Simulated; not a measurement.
# Ga2Os: a trial structure relaxed

Where does Ga2Os go from the start given, structure reported for this formula (Fddd, No. 70)?

Computed with an electronic-structure code (DFT PBE, scalar-relativistic, plane waves, PAW, unless a step's input says otherwise).

**1. The starting structure**

The structure is orthorhombic, space group Fddd (No. 70). The conventional cell has a = 4.740 Å, b = 8.242 Å, c = 8.747 Å, α = 90.00°, β = 90.00°, γ = 90.00°. Ga (site symmetry 2) is surrounded by 5 Os at 2.57 to 2.75 Å and 5 Ga at 2.60 to 2.80 Å. Os (site symmetry 222) is surrounded by 10 Ga at 2.57 to 2.75 Å.

As a file:

```
Ga Os
1.0
     0.00000    4.12100    4.37350
     2.37000    0.00000    4.37350
     2.37000    4.12100    0.00000
Ga Os
4 2
Direct
  0.08000 0.42000 0.08000
  0.42000 0.08000 0.42000
  0.17000 0.83000 0.17000
  0.83000 0.17000 0.83000
  0.75000 0.75000 0.75000
  0.50000 0.50000 0.50000
```

**2. Quick check of gap, pressure and forces**

input.yaml

```yaml
crystal:
  lattice:
    - [0.0, 4.121, 4.3735]
    - [2.37, 0.0, 4.3735]
    - [2.37, 4.121, 0.0]
  atoms:
    - { symbol: Ga, position: [0.08, 0.42, 0.08] }
    - { symbol: Ga, position: [0.42, 0.08, 0.42] }
    - { symbol: Ga, position: [0.17, 0.83, 0.17] }
    - { symbol: Ga, position: [0.83, 0.17, 0.83] }
    - { symbol: Os, position: [0.75, 0.75, 0.75] }
    - { symbol: Os, position: [0.5, 0.5, 0.5] }
basis:
  ecutwfc: 420
kpoints:
  mp_grid: { grid: [6, 6, 6] }
hamiltonian:
  xc: pbe
scf:
  occupations: { method: gaussian, width: 0.1 }
  lower_state_search: "off"
output:
  forces: true
  stress: true
  eigenvalues: true
```

Started as:

```
dft run input.yaml --threads 1 --pin off --max-ram 2560MiB --backend cpu --events-out ev --progress --plain --runs-dir out
```

The log of the run, shortened:

```text
Warning: RAYON_NUM_THREADS=1 ignored (pool sized by the plan → 1); use --threads N
[...]
Pseudopotentials: kind: paw
Pseudopotential: Ga, paw, valence charge 13, recommended cutoff 420 eV (normal), Ga.paw
Pseudopotential: Os, paw, valence charge 16, recommended cutoff 420 eV (normal), Os.paw
Functional definition: PBE
[...]
Crystal: 6 atoms, lattice volume = 85.430 Å³
Basis set: ecut = 420 eV, 1641 PW (Γ), exchange–correlation on 90×72×64 points (8 copies of the dense FFT grid, shifted against one another)
Bands: 51, of which v1, the nominal top of the filled ones, is band 42 counted from 1 (41 counted from 0)
Symmetry: 8 space group operations
Space group: Fddd (ITA 70), of the structure as read, at distance tolerance 4.4e-5 Å
k-points: 46 of 216
[...]
SCF iter   1: F=—  HF=-37902.007845 eV  |F-HF|=—  |Δ(HF+E_count)|=         —  Δρ=2.82e-3  dr2=2.15e-3  ethr=1.77e-3  ⟨swp⟩=6.2  Hψ=7929  notcnv=0  defer=7
[...]
SCF iter   6: F=-37902.011113 eV  HF=-37902.011113 eV  |F-HF|=6.69e-10  |Δ(HF+E_count)|=   3.17e-7  Δρ=3.44e-6  dr2=5.65e-9  ethr=1.19e-10  ⟨swp⟩=6.4  Hψ=9113  notcnv=0
[...]
SCF converged after 6 iterations
Free energy (F): -37902.011113 eV
[...]
E sigma→0 (E₀):  -37902.011113 eV
Entropy (-TS):   -0.000000 eV (-0.000 meV/atom)
Fermi energy:    17.729885 eV
[...]
--- Forces (eV/Å), atoms counted from 1 ---
  atom   1  Ga     0.00000000     0.20052616     0.00000000
  atom   2  Ga     0.00000000    -0.20052616     0.00000000
  atom   3  Ga     0.00000000    -0.20052616     0.00000000
  atom   4  Ga     0.00000000     0.20052616     0.00000000
  atom   5  Os     0.00000000     0.00000000     0.00000000
  atom   6  Os     0.00000000     0.00000000     0.00000000
[...]
--- Stress (GPa, compression-positive) ---
        4.646785       0.000000       0.000000
        0.000000       4.332291       0.000000
        0.000000       0.000000       3.964123
  P = ⅓ Tr σ = 4.3144 GPa (43.144 kbar)
--- Band table (eV; the first three rows and the last of 46) ---
[...]
```

Run time: 8.7 s. Hardware: 1 thread of Arm Neoverse V2, shared host; peak memory 0.44 GiB.

Read-out: pressure 4.3 GPa, largest force 0.20 eV/Å, gap on this mesh 0.63 eV. Stress or forces are large, so a loose relaxation on a coarse mesh comes first.

**3. A loose first relaxation**

input.yaml: that of step 2 with these lines changed.

```diff
@@ -25 +25,6 @@
   eigenvalues: true
+relax:
+  adjacent_minimum: "off"
+  f_tol: 0.04
+  max_steps: 70
+  cell: { stress_tol: 0.4 }
```

Started as:

```
dft run input.yaml --threads 1 --pin off --max-ram 2560MiB --backend cpu --events-out ev --progress --plain --runs-dir out
```

The log of the run:

```text
Warning: RAYON_NUM_THREADS=1 ignored (pool sized by the plan → 1); use --threads N
Engine: dft, aarch64-unknown-linux-gnu
Pseudopotentials: kind: paw
Pseudopotential: Ga, paw, valence charge 13, recommended cutoff 420 eV (normal), Ga.paw
Pseudopotential: Os, paw, valence charge 16, recommended cutoff 420 eV (normal), Os.paw
Functional definition: PBE
  parameter kappa = 0.804
  parameter beta = 0.06672455060314922
  exchange = pbe_x(kappa = kappa, mu = beta*pi^2/3)
  correlation = pbe_c(beta = beta)
Crystal: 6 atoms, lattice volume = 85.430 Å³
Basis set: ecut = 420 eV, 1641 PW (Γ), exchange–correlation on 90×72×64 points (8 copies of the dense FFT grid, shifted against one another)
Bands: 51, of which v1, the nominal top of the filled ones, is band 42 counted from 1 (41 counted from 0)
Symmetry: 8 space group operations
Space group: Fddd (ITA 70), of the structure as read, at distance tolerance 4.4e-5 Å
k-points: 46 of 216
Non-local potential: Ga, projectors of the file, l = 0: 2, l = 1: 2, l = 2: 3, l = 3: 1
Non-local potential: Os, projectors of the file, l = 0: 3, l = 1: 2, l = 2: 2, l = 3: 1
PAW form: soft (Blöchl's): semilocal exchange-correlation on the pseudo side does not see the compensation charge
PAW one-centre angular grid: Ga, 590 points (default); XC on 64 Gauss nodes
PAW one-centre angular grid: Os, 590 points (default); XC on 64 Gauss nodes
Initial density: superposition of atomic densities (neutral atoms: chi_scale 0, normalization atom), corrected by the library's trained network
Initial wavefunctions: pseudopotential atomic-orbital guess
Functional: x = pbe(κ = 0.804, μ = 0.2195149727645171), c = pbe(β = 0.06672455060314922)
SCF iter   1: F=—  HF=-37902.007845 eV  |F-HF|=—  |Δ(HF+E_count)|=         —  Δρ=2.82e-3  dr2=2.15e-3  ethr=1.77e-3  ⟨swp⟩=6.2  Hψ=7929  notcnv=0  defer=7
preconditioner: auto → Resta (q_TF=auto, 2.721 Å⁻¹)  ε∞=6.3  [insulator: Δε(μ)=0.625 eV  Ē_g=14.361 eV  σ=0.100 eV  W_gap=1.00  n_scr=26 (ndim 8)  ℏωp=33.1 eV  f_vac=0.000  D(μ)=0.00/eV (n_scr^D=0)  ε∞_Penn≈6.3]
SCF iter   2: F=—  HF=-37902.010299 eV  |F-HF|=—  |Δ(HF+E_count)|=   2.45e-3  Δρ=1.65e-3  dr2=6.89e-4  ethr=2.56e-6  ⟨swp⟩=2.2  Hψ=4439  notcnv=0  defer=9
SCF iter   3: F=—  HF=-37902.011143 eV  |F-HF|=—  |Δ(HF+E_count)|=   8.44e-4  Δρ=2.93e-4  dr2=3.67e-5  ethr=8.21e-7  ⟨swp⟩=2.0  Hψ=3765  notcnv=0  defer=9
SCF iter   4: F=—  HF=-37902.011111 eV  |F-HF|=—  |Δ(HF+E_count)|=   3.14e-5  Δρ=8.58e-5  dr2=2.91e-6  ethr=4.37e-8  ⟨swp⟩=2.0  Hψ=3675  notcnv=0  defer=9
SCF iter   5: F=—  HF=-37902.011113 eV  |F-HF|=—  |Δ(HF+E_count)|=   1.70e-6  Δρ=3.15e-5  dr2=2.96e-7  ethr=3.47e-9  ⟨swp⟩=2.1  Hψ=3686  notcnv=0  defer=9
SCF iter   6: F=-37902.011113 eV  HF=-37902.011113 eV  |F-HF|=6.91e-10  |Δ(HF+E_count)|=   3.17e-7  Δρ=3.44e-6  dr2=5.65e-9  ethr=1.19e-10  ⟨swp⟩=7.8  Hψ=9834  notcnv=0
SCF 1 converged in 6 iterations: F = -37902.011113 eV  dr2 = 5.65e-9
relax step   1: F+E_penalty+E_count = -37902.01111346 eV  Δ(F+E_penalty+E_count) = +0.000e0 eV  max|allowed force component| = 2.005e-1 eV/Å  Δτ_max = 0.0000 Å  P = +4.314 GPa  Ω = 85.430 Å³  (6 SCF iters, dr2 threshold 1.00e-7 eV, accepted)
Crystal: 6 atoms, lattice volume = 88.371 Å³
Basis set: ecut = 420 eV, 1711 PW (Γ), exchange–correlation on 90×72×64 points (8 copies of the dense FFT grid, shifted against one another)
Initial density: handed on by an earlier stage of this run
Initial wavefunctions: those handed on with the density
iter 1 solved again at ethr=3.09e-6 eV; its pass at ethr=3.10e-3 eV (dr2=2.60e-3 eV) is discarded
SCF iter   1: F=—  HF=-37902.035788 eV  |F-HF|=—  |Δ(HF+E_count)|=         —  Δρ=2.38e-3  dr2=2.59e-3  ethr=3.09e-6  ⟨swp⟩=1.9  Hψ=12234  notcnv=0
preconditioner: auto → Resta (q_TF=auto, 2.705 Å⁻¹)  ε∞=6.3  [insulator: Δε(μ)=0.673 eV  Ē_g=14.151 eV  σ=0.100 eV  W_gap=1.00  n_scr=34 (ndim 8)  ℏωp=32.6 eV  f_vac=0.000  D(μ)=0.00/eV (n_scr^D=0)  ε∞_Penn≈6.3]
SCF iter   2: F=—  HF=-37902.035452 eV  |F-HF|=—  |Δ(HF+E_count)|=   3.36e-4  Δρ=1.27e-3  dr2=8.28e-4  ethr=3.09e-6  ⟨swp⟩=1.0  Hψ=2346  notcnv=0
SCF iter   3: F=—  HF=-37902.035337 eV  |F-HF|=—  |Δ(HF+E_count)|=   1.15e-4  Δρ=1.65e-4  dr2=1.94e-5  ethr=9.85e-7  ⟨swp⟩=2.0  Hψ=3660  notcnv=0
SCF iter   4: F=—  HF=-37902.035336 eV  |F-HF|=—  |Δ(HF+E_count)|=   5.54e-7  Δρ=1.21e-4  dr2=5.92e-6  ethr=2.31e-8  ⟨swp⟩=2.0  Hψ=3941  notcnv=0
iter 5 did not close the SCF: its close was put off for the readings that it lacked (scf_convergence_deferred on its scf_iter line)
SCF iter   5: F=-37902.035330 eV  HF=-37902.035330 eV  |F-HF|=2.22e-8  |Δ(HF+E_count)|=   6.25e-6  Δρ=1.74e-5  dr2=1.44e-7  ethr=7.05e-9  ⟨swp⟩=2.0  Hψ=3573  notcnv=0
SCF iter   6: F=-37902.035330 eV  HF=-37902.035330 eV  |F-HF|=2.71e-9  |Δ(HF+E_count)|=   6.89e-8  Δρ=3.53e-6  dr2=7.72e-9  ethr=1.71e-10  ⟨swp⟩=2.1  Hψ=8378  notcnv=0
SCF 2 converged in 6 iterations: F = -37902.035330 eV  dr2 = 7.72e-9
relax step   2: F+E_penalty+E_count = -37902.03532989 eV  Δ(F+E_penalty+E_count) = -2.422e-2 eV  max|allowed force component| = 2.578e-2 eV/Å  Δτ_max = 0.0136 Å  P = -2.059 GPa  Ω = 88.371 Å³  energy of the carried Pulay correction = -1.570e-3 eV  (6 SCF iters, dr2 threshold 6.00e-7 eV, accepted)
Crystal: 6 atoms, lattice volume = 87.449 Å³
Basis set: ecut = 420 eV, 1677 PW (Γ), exchange–correlation on 90×72×64 points (8 copies of the dense FFT grid, shifted against one another)
iter 1 solved again at ethr=2.27e-7 eV; its pass at ethr=3.10e-3 eV (dr2=1.91e-4 eV) is discarded
SCF iter   1: F=—  HF=-37902.042536 eV  |F-HF|=—  |Δ(HF+E_count)|=         —  Δρ=4.62e-4  dr2=1.18e-4  ethr=2.27e-7  ⟨swp⟩=2.6  Hψ=10712  notcnv=0
preconditioner: auto → Resta (q_TF=auto, 2.710 Å⁻¹)  ε∞=6.3  [insulator: Δε(μ)=0.679 eV  Ē_g=14.203 eV  σ=0.100 eV  W_gap=1.00  n_scr=26 (ndim 8)  ℏωp=32.7 eV  f_vac=0.000  D(μ)=0.00/eV (n_scr^D=0)  ε∞_Penn≈6.3]
SCF iter   2: F=—  HF=-37902.042526 eV  |F-HF|=—  |Δ(HF+E_count)|=   9.33e-6  Δρ=2.68e-4  dr2=4.22e-5  ethr=1.41e-7  ⟨swp⟩=1.0  Hψ=2346  notcnv=0
iter 3 did not close the SCF: its close was put off for the readings that it lacked (scf_convergence_deferred on its scf_iter line)
SCF iter   3: F=-37902.042520 eV  HF=-37902.042520 eV  |F-HF|=7.27e-9  |Δ(HF+E_count)|=   6.35e-6  Δρ=3.49e-5  dr2=5.77e-7  ethr=5.03e-8  ⟨swp⟩=2.6  Hψ=3785  notcnv=0
iter 4 did not close the SCF: its close was put off for the readings that it lacked (scf_convergence_deferred on its scf_iter line)
SCF iter   4: F=-37902.042520 eV  HF=-37902.042520 eV  |F-HF|=1.33e-7  |Δ(HF+E_count)|=   2.21e-7  Δρ=5.79e-6  dr2=2.30e-8  ethr=6.87e-10  ⟨swp⟩=2.0  Hψ=3459  notcnv=0
iter 5 did not close the SCF: its close was put off for the readings that it lacked (scf_convergence_deferred on its scf_iter line)
SCF iter   5: F=-37902.042520 eV  HF=-37902.042520 eV  |F-HF|=4.02e-8  |Δ(HF+E_count)|=   3.89e-8  Δρ=6.65e-6  dr2=2.31e-8  ethr=2.74e-11  ⟨swp⟩=2.0  Hψ=3917  notcnv=0
SCF iter   6: F=-37902.042520 eV  HF=-37902.042520 eV  |F-HF|=7.39e-9  |Δ(HF+E_count)|=   1.09e-8  Δρ=2.63e-6  dr2=3.46e-9  ethr=2.74e-11  ⟨swp⟩=2.0  Hψ=6951  notcnv=0
SCF 3 converged in 6 iterations: F = -37902.042520 eV  dr2 = 3.46e-9
relax step   3: F+E_penalty+E_count = -37902.04252011 eV  Δ(F+E_penalty+E_count) = -7.190e-3 eV  max|allowed force component| = 3.429e-2 eV/Å  Δτ_max = 0.0011 Å  P = -0.221 GPa  Ω = 87.449 Å³  energy of the carried Pulay correction = -1.084e-3 eV  (6 SCF iters, dr2 threshold 6.00e-7 eV, accepted)
Basis set: ecut = 420 eV, 1677 PW (Γ), exchange–correlation on 90×72×72 points (8 copies of the dense FFT grid, shifted against one another)
Initial wavefunctions: pseudopotential atomic-orbital guess (no wavefunctions were taken with the density)
iter 1 solved again at ethr=3.25e-8 eV; its pass at ethr=3.10e-3 eV (dr2=2.73e-5 eV) is discarded
SCF iter   1: F=—  HF=-37902.042688 eV  |F-HF|=—  |Δ(HF+E_count)|=         —  Δρ=6.28e-4  dr2=7.59e-6  ethr=3.25e-8  ⟨swp⟩=3.0  Hψ=14388  notcnv=0
preconditioner: auto → Resta (q_TF=auto, 2.710 Å⁻¹)  ε∞=6.3  [insulator: Δε(μ)=0.676 eV  Ē_g=14.206 eV  σ=0.100 eV  W_gap=1.00  n_scr=26 (ndim 8)  ℏωp=32.7 eV  f_vac=0.000  D(μ)=0.00/eV (n_scr^D=0)  ε∞_Penn≈6.3]
SCF iter   2: F=—  HF=-37902.043344 eV  |F-HF|=—  |Δ(HF+E_count)|=   6.56e-4  Δρ=3.20e-4  dr2=2.35e-6  ethr=9.03e-9  ⟨swp⟩=1.6  Hψ=2906  notcnv=0
SCF iter   3: F=—  HF=-37902.043567 eV  |F-HF|=—  |Δ(HF+E_count)|=   2.23e-4  Δρ=3.03e-5  dr2=6.35e-8  ethr=2.80e-9  ⟨swp⟩=2.0  Hψ=3266  notcnv=0
iter 4 did not close the SCF: its close was put off for the readings that it lacked (scf_convergence_deferred on its scf_iter line)
SCF iter   4: F=-37902.043569 eV  HF=-37902.043569 eV  |F-HF|=3.04e-8  |Δ(HF+E_count)|=   1.58e-6  Δρ=4.36e-6  dr2=3.19e-9  ethr=7.55e-11  ⟨swp⟩=2.0  Hψ=3910  notcnv=0
iter 5 did not close the SCF: its close was put off for the readings that it lacked (scf_convergence_deferred on its scf_iter line)
SCF iter   5: F=-37902.043569 eV  HF=-37902.043569 eV  |F-HF|=4.58e-10  |Δ(HF+E_count)|=   3.18e-8  Δρ=6.09e-7  dr2=8.81e-11  ethr=3.80e-12  ⟨swp⟩=2.0  Hψ=3644  notcnv=0
SCF iter   6: F=-37902.043569 eV  HF=-37902.043569 eV  |F-HF|=4.37e-11  |Δ(HF+E_count)|=  5.09e-10  Δρ=2.04e-7  dr2=5.67e-12  ethr=1.00e-12  ⟨swp⟩=2.0  Hψ=7943  notcnv=0
SCF 4 converged in 6 iterations: F = -37902.043569 eV  dr2 = 5.67e-12
relax step   4: F+E_penalty+E_count = -37902.04356889 eV  Δ(F+E_penalty+E_count) = -1.049e-3 eV  max|allowed force component| = 3.429e-2 eV/Å  Δτ_max = 0.0000 Å  P = -0.226 GPa  Ω = 87.449 Å³  stress off target by 3.44e-1 GPa  SCF on the basis re-selected at this cell (its energy is not comparable with the rows above)  (6 SCF iters)
basis re-selected at this cell: Δ(F+E_penalty+E_count) = -1.049e-3 eV, ΔP = -0.005 GPa vs the last step (what re-selecting the basis moved, of the pressure what is left beyond the Pulay correction that the steps carried, after the strain that the cell walked since its last selection, with what the two solves' SCF thresholds leave and, on support functions, any second-order correction that the steps lacked; it is no measure of the basis error at this ecutwfc). The dense FFT grid was sized anew with the basis: this SCF ran on 45×36×36 points, the steps before it on 45×36×32, so part of this shift can come from that change (see relax.cell in the input reference). This SCF's stress stands 3.44e-1 GPa from its target on what of the cell is left free (relax.cell.stress_tol is 4.00e-1 GPa) and its largest allowed force component is 3.43e-2 eV/Å (relax.f_tol is 4.00e-2 eV/Å): within both
SCF converged after 6 iterations
Free energy (F): -37902.043569 eV
Harris-Foulkes:  -37902.043569 eV  (|F-HF|=4.37e-11)
Internal energy: -37902.043569 eV  (E = F + TS)
E sigma→0 (E₀):  -37902.043569 eV
Fermi energy:    17.182947 eV
--- Per-component energies (eV) ---
  E_band       = -165.754256
  E_kinetic    = 1597.499983
  E_local      = -8130.263285  (includes V_loc(G=0)·N_el)
  E_nonlocal   = 1694.291485
  E_hartree    = 3771.982172
  E_xc         = -813.053266
  E_vxc        = -804.690260  (∫ρ·V_xc dr)
  E_paw        = -25980.538127  (= ΣΔE_a)
  E_vpaw       = -2066.555987  (= ΣTr[D̂ρ^β])
  E_aug_tail   = -0.000578  (compensation charges beyond the density's cutoff)
  E_ewald      = -10041.961953
  E_smearing   = -0.000000  (= −TS)
  E_closure    = 0.000000  (closes the sum)
  Σ components = -37902.043569   (vs F -37902.043569, Δ=0.00e0)
--- Forces (eV/Å), atoms counted from 1 ---
  atom   1  Ga     0.00000000     0.03429231     0.00000000
  atom   2  Ga     0.00000000    -0.03429231    -0.00000000
  atom   3  Ga     0.00000000    -0.03429231     0.00000000
  atom   4  Ga     0.00000000     0.03429231     0.00000000
  atom   5  Os     0.00000000     0.00000000     0.00000000
  atom   6  Os     0.00000000     0.00000000     0.00000000
  max |Σ_I F_I| component: 0.00e0 eV/Å
--- Stress (GPa, compression-positive) ---
       -0.343581       0.000000       0.000000
        0.000000      -0.028641       0.000000
        0.000000       0.000000      -0.306235
  P = ⅓ Tr σ = -0.2262 GPa (-2.262 kbar)
--- Band table (eV; the first three rows and the last of 46) ---
  k-point 0: bands = ["-68.7159", "-68.7112", "-28.2946", "-28.2271", "-28.1853", "-28.1601", "-28.1504", "-28.1261", "1.8529", "1.8906", "1.9374", "1.9841", "2.0571", "2.0691", "2.0855", "2.1216", "2.1245", "2.1447", "2.1566", "2.1687", "2.1933", "2.1975", "2.1987", "2.2087", "2.2326", "2.2882", "2.3300", "2.4356", "4.7527", "10.1607", "12.3399", "12.3479", "12.4095", "12.8854", "13.1743", "13.6966", "13.8704", "14.0340", "15.1396", "15.2375", "16.3696", "16.8507", "18.8660", "19.9381", "20.0170", "20.0252", "20.1588", "20.4597", "20.4659", "20.4690", "20.4973"]
  k-point 1: bands = ["-68.7156", "-68.7114", "-28.2923", "-28.2329", "-28.1816", "-28.1600", "-28.1503", "-28.1276", "1.8536", "1.9050", "1.9144", "1.9995", "2.0232", "2.0345", "2.0892", "2.0944", "2.1206", "2.1320", "2.1433", "2.1823", "2.1918", "2.2106", "2.2354", "2.2437", "2.2718", "2.2913", "2.3224", "2.4204", "5.0911", "10.1104", "11.0270", "11.7552", "12.5259", "13.5598", "13.6053", "13.9054", "14.0484", "14.4674", "14.8089", "15.2591", "15.8525", "16.2511", "18.4326", "18.9964", "19.0975", "19.5776", "20.4148", "20.5022", "21.7231", "22.0406", "22.3710"]
  k-point 2: bands = ["-68.7151", "-68.7120", "-28.2865", "-28.2441", "-28.1768", "-28.1580", "-28.1498", "-28.1311", "1.8585", "1.8966", "1.9236", "1.9511", "1.9895", "2.0198", "2.0439", "2.0572", "2.1238", "2.1517", "2.1696", "2.1906", "2.2074", "2.2365", "2.2416", "2.2679", "2.3068", "2.3117", "2.3430", "2.3892", "6.0831", "9.4061", "9.9012", "11.6729", "12.4444", "12.6758", "13.3604", "14.0644", "14.4537", "14.8584", "14.9825", "15.1493", "15.8553", "16.3556", "17.8053", "18.4634", "18.5654", "19.9692", "20.7062", "21.0536", "22.4790", "23.3636", "24.0162"]
  k-point 45: bands = ["-68.7135", "-68.7135", "-28.2623", "-28.2623", "-28.1768", "-28.1768", "-28.1344", "-28.1344", "1.8587", "1.8587", "1.9958", "1.9958", "2.0442", "2.0442", "2.0942", "2.0942", "2.1347", "2.1347", "2.1377", "2.1377", "2.2145", "2.2145", "2.2680", "2.2680", "2.2707", "2.2707", "2.3593", "2.3593", "6.8822", "6.8822", "11.6365", "11.6365", "13.2509", "13.2509", "13.2774", "13.2774", "14.1063", "14.1063", "15.4888", "15.4888", "15.8721", "15.8721", "19.5995", "19.5995", "19.9033", "19.9033", "20.2840", "20.2840", "22.5715", "22.5715", "22.6995"]
--- Relaxed structure (3 steps of the walk, 3 accepted, 1 SCFs on fresh bases) ---
  F+E_penalty+E_count = -37902.04356889 eV   max|allowed force component| = 3.429e-2 eV/Å   (the final SCF, on the basis selected at the relaxed cell)
  cell:  # Å, volume = 87.4494 Å³
    - [0.0, 4.165910910825756, 4.391109039997804]
    - [2.3902467365121187, 0.0, 4.391109039997804]
    - [2.3902467365121187, 4.165910910825756, 0.0]
  atoms:
    - { symbol: Ga, position: [0.08177889664575241, 0.41822110335424756, 0.08177889664575247] }
    - { symbol: Ga, position: [0.41822110335424745, 0.08177889664575247, 0.41822110335424756] }
    - { symbol: Ga, position: [0.1682211033542475, 0.8317788966457524, 0.16822110335424761] }
    - { symbol: Ga, position: [0.8317788966457524, 0.1682211033542475, 0.8317788966457524] }
    - { symbol: Os, position: [0.7499999999999999, 0.7499999999999999, 0.7500000000000001] }
    - { symbol: Os, position: [0.49999999999999994, 0.49999999999999994, 0.5] }
```

Run time: 43 s. Hardware: 1 thread of Arm Neoverse V2, shared host; peak memory 0.47 GiB.

Relaxation path:

| step | energy from step 1 (eV/cell) | largest force component (eV/Å) | pressure (GPa) | volume (Å³) |
| --- | --- | --- | --- | --- |
| 1 | 0.0000 | 0.2005 | 4.31 | 85.43 |
| 2 | -0.0242 | 0.0258 | -2.06 | 88.37 |
| 3 | -0.0314 | 0.0343 | -0.22 | 87.45 |
| 4 | -0.0325 | 0.0343 | -0.23 | 87.45 |

Step 1 is the start. Step 4 repeats the geometry before it on a plane-wave basis chosen anew for that cell, so its energy need not be comparable with the rows above.

Lengths and angles in the start's conventional setting:

|  | before | after | change |
| --- | --- | --- | --- |
| a (Å) | 4.740 | 4.780 | +0.9 % |
| b (Å) | 8.242 | 8.332 | +1.1 % |
| c (Å) | 8.747 | 8.782 | +0.4 % |
| volume (Å³/atom) | 14.24 | 14.57 | +2.4 % |
| shortest distance (Å) | 2.573 | 2.591 | +0.7 % |
| space group (0.01 Å) | Fddd | Fddd | same |

Forces and stress were held to the start's 8 operations: a distortion of lower symmetry was not tested.

[end of part 1 of 2]
